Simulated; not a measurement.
# MoS2 (P-3m1): cell relaxations under several functionals, by script

Aim: cell relaxations under several functionals, for MoS2 (P-3m1), run from a script.

All numbers are computed with the Python package of the program. The levels of theory stand in the script.

## 1. Starting point

The structure is trigonal, space group P-3m1 (No. 164). Conventional cell: a = 3.227 Å, b = 3.227 Å, c = 6.312 Å, α = 90.00°, β = 90.00°, γ = 120.00°. Mo (site symmetry -3m) is surrounded by 6 S at 2.42 Å. Around S (site symmetry 3m) lie 3 Mo at 2.42 Å.

The script holds or builds the structure itself.

## 2. Script

mos2_lattice.py

```python
"""Relaxed cell of MoS2 under several functionals."""

import warnings

import dft as az
import numpy as np

def edges_and_angles(cell):
    cell = np.asarray(cell)
    a, b, c = np.linalg.norm(cell, axis=1)
    cosines = cell[1] @ cell[2] / (b * c), cell[0] @ cell[2] / (a * c), cell[0] @ cell[1] / (a * b)
    return (a, b, c, *np.degrees(np.arccos(cosines)))

warnings.simplefilter("ignore", az.DeckWarning)

vectors = np.array([
    [3.22746456, 0.0, 0.0],
    [-1.61373228, 2.7950663, 0.0],
    [0.0, 0.0, 6.31247342],
])
cell = (
    az.Lattice.of(vectors)
    .atom("Mo", (0.0, 0.0, 0.5))
    .atom("S", (1 / 3, 2 / 3, 0.25531932))
    .atom("S", (2 / 3, 1 / 3, 0.74468068))
)

setup = (
    cell.calculation()
    .occupations("Methfessel-Paxton")
    .kpoints(mesh=(10, 10, 5))
    .relax(cell=True, force_tolerance=0.01, max_steps=40)
)

levels = [("blyp", "d3bj"), ("lda", "none"), ("pbesol", "d3bj")]
print("level            a       b       c    alpha   beta  gamma  V/atom  steps")
for name, dispersion in levels:
    seen = []
    run = setup.functional(name, dispersion=dispersion).session().plan()
    out = run.execute(on_event=lambda e: seen.append(e) if e["event"] == "relax_step" else None)
    cell = out.lattice.cell_ang
    label = name if dispersion == "none" else f"{name}+{dispersion}"
    print("{:13s} {:7.4f} {:7.4f} {:7.4f} {:6.2f} {:6.2f} {:6.2f}".format(label, *edges_and_angles(cell)), f"{abs(np.linalg.det(cell)) / len(out.lattice.sites):7.3f} {len(seen):5d}")
```

## 3. Launch

The run is started by

```bash
python mos2_lattice.py
```

Standard output:

```text
level            a       b       c    alpha   beta  gamma  V/atom  steps
blyp+d3bj      3.2384  3.2384  5.6058  90.00  90.00 120.00  16.971     7
lda            3.1435  3.1435  5.8071  90.00  90.00 120.00  16.565     8
pbesol+d3bj    3.1380  3.1380  5.5627  90.00  90.00 120.00  15.812    10
```

Run time: 73 s. Hardware: 1 thread of Arm Neoverse V1, shared host; peak memory 0.46 GiB.

## 4. Run by run

From the records of these 3 runs:

| run | functional | dispersion | energy (eV/atom) | final volume (Å³/atom) | pressure (GPa) | SCF cycles in all | CPU time (s) |
| --- | --- | --- | --- | --- | --- | --- | --- |
| 1 | blyp | d3bj | -2262.2569 | 16.97 | -0.04 | 38 | 21 |
| 2 | lda | none | -2194.6880 | 16.56 | -0.01 | 45 | 23 |
| 3 | pbesol | d3bj | -2223.5091 | 15.81 | 0.00 | 52 | 28 |

Energies are free energies F = E - TS of the smeared occupations. Totals hang on method, basis and potentials, so only like runs compare.

## 5. How the relaxation of run 1 went

Step by step:

| step | energy from step 1 (eV/cell) | largest force component (eV/Å) | pressure (GPa) | volume (Å³) |
| --- | --- | --- | --- | --- |
| 1 | 0.0000 | 0.6344 | 0.35 | 56.94 |
| 2 | -0.0945 | 0.1872 | -0.86 | 52.46 |
| 3 | -0.1256 | 0.1879 | -0.54 | 51.26 |
| 4 | -0.1375 | 0.0374 | 0.13 | 50.54 |
| 5 | -0.1384 | 0.0243 | 0.12 | 50.90 |
| 6 | -0.1384 | 0.0027 | -0.04 | 50.91 |
| 7 | -0.1380 | 0.0029 | -0.04 | 50.91 |

Step 1 is the start. Step 7 repeats the geometry before it on a plane-wave basis chosen anew for that cell, so its energy need not be comparable with the rows above.

|  | before | after | change |
| --- | --- | --- | --- |
| a (Å) | 3.227 | 3.238 | +0.3 % |
| b (Å) | 3.227 | 3.238 | +0.3 % |
| c (Å) | 6.312 | 5.606 | -11.2 % |
| volume (Å³/atom) | 18.98 | 16.97 | -10.6 % |
| shortest distance (Å) | 2.420 | 2.429 | +0.4 % |
| space group (0.01 Å) | P-3m1 | P-3m1 | same |

Forces and stress were held to the start's 12 operations: a distortion of lower symmetry was not tested.

## 6. Path of the relaxation of run 3

Step by step:

| step | E - E(step 1) (eV/cell) | largest force component (eV/Å) | pressure (GPa) | volume (Å³) |
| --- | --- | --- | --- | --- |
| 1 | 0.0000 | 0.0330 | -6.38 | 56.94 |
| 2 | -0.1678 | 0.0047 | -0.01 | 49.91 |
| 3 | -0.1912 | 0.1036 | -0.06 | 48.57 |
| 4 | -0.1966 | 0.4389 | 2.91 | 47.84 |
| 5 | -0.2077 | 0.1017 | 0.27 | 47.17 |
| 6 | -0.2113 | 0.0687 | -0.22 | 47.38 |
| 7 | -0.2115 | 0.0103 | -0.05 | 47.50 |
| 8 | -0.2116 | 0.0030 | 0.05 | 47.42 |
| 9 | -0.2116 | 0.0000 | 0.00 | 47.44 |
| 10 | -0.2109 | 0.0003 | 0.00 | 47.44 |

Step 1 is the start. Step 10 repeats the geometry before it on a plane-wave basis chosen anew for that cell, so its energy need not be comparable with the rows above.

|  | before | after | change |
| --- | --- | --- | --- |
| a (Å) | 3.227 | 3.138 | -2.8 % |
| b (Å) | 3.227 | 3.138 | -2.8 % |
| c (Å) | 6.312 | 5.563 | -11.9 % |
| volume (Å³/atom) | 18.98 | 15.81 | -16.7 % |
| shortest distance (Å) | 2.420 | 2.396 | -1.0 % |
| space group (0.01 Å) | P-3m1 | P-3m1 | same |

The run keeps the 12 symmetry operations of the start, so it could not have lowered the symmetry.

## 7. Outcome

| quantity | value |
| --- | --- |
| runs compared | 3 |
| relaxed volume | 15.81 (pbesol d3bj) to 16.97 Å³/atom (blyp d3bj) |

From smallest to largest: PBEsol+D3BJ (15.81 Å³ an atom, -16.7 % against the start), LDA (16.56 Å³ an atom, -12.7 % against the start) and BLYP+D3BJ (16.97 Å³ an atom, -10.6 % against the start). The spread is 7.3 % in volume. In run 1, over 5 moves the cell shrank by 10.6 % in volume, and the space group stayed P-3m1. In run 3, over 8 moves the cell shrank by 16.7 % in volume, and the space group stayed P-3m1. Caveats:
- No spin polarisation was allowed.
- BLYP and dispersion corrections can be off by several per cent in the lattices of metals, and by several GPa in the pressure at a fixed cell.
- The structure comes from a database of computed cells and needn't be a stable or known phase.
